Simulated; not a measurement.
The system is ZrZn.

```
CELL_PARAMETERS angstrom
3.32330 0.00000 0.00000
0.00000 3.32330 0.00000
0.00000 0.00000 3.32330
ATOMIC_POSITIONS crystal
Zr 0.50426 0.45674 0.51332
Zn 0.01665 0.01511 0.01849
```

The cell comes from a database or a generator and needn't be the stable form of this composition.

The cell isn't the ideal one: atoms moved at random, drawn with an rms of 0.1 Å.

| Quantity | Value |
| --- | --- |
| Program | unnamed code |
| Task | relaxation of the atoms |
| Functional | RPBE |
| Potentials or basis | built-in PAW |
| Cutoff | 420 eV |
| Density cutoff | 1680 eV |
| k mesh | 6 × 6 × 6 |
| Occupations | fermi-dirac, width 0.01 eV |
| Spin | collinear spin, random start |
| Starting moments | [0.31, 0.0] μB |

At the start: volume 18.35 Å³/atom.

Question: Where does the relaxation end?

Answer: Over 4 steps the energy falls by 45.6 meV/atom; space group Pm-3m (No. 221, to 0.05 Å); moment 0.00 μB per cell.

The path:
```
step  energy change (eV)  largest force (eV/Å)
   1              0.0000                0.9117
   2             -0.0637                0.5079
   3             -0.0913                0.0045
   4             -0.0913                0.0045
```

Final structure:
```
Zr Zn
1.0
     3.32330    0.00000    0.00000
     0.00000    3.32330    0.00000
     0.00000    0.00000    3.32330
Zr Zn
1 1
Direct
  0.51047 0.48607 0.51591
  0.01045 0.98578 0.01590
```

Caveat: the PAW data sets come from PBE, with cores solved anew for the run's functional, which leaves a small shift of forces and pressure; the starting moments weren't kept; the thresholds are loose for stress.

Cost: the RPBE relaxation behind this (2 atoms in its input) took 60 s of wall time on one thread of Arm Neoverse V2, with a peak memory of 0.46 GiB. Launch command: `dft run input.yaml --threads 1 --pin off --max-ram 2560MiB --backend cpu --events-out ev --progress --plain --runs-dir out`. The host was shared with other jobs. The program was a development build.
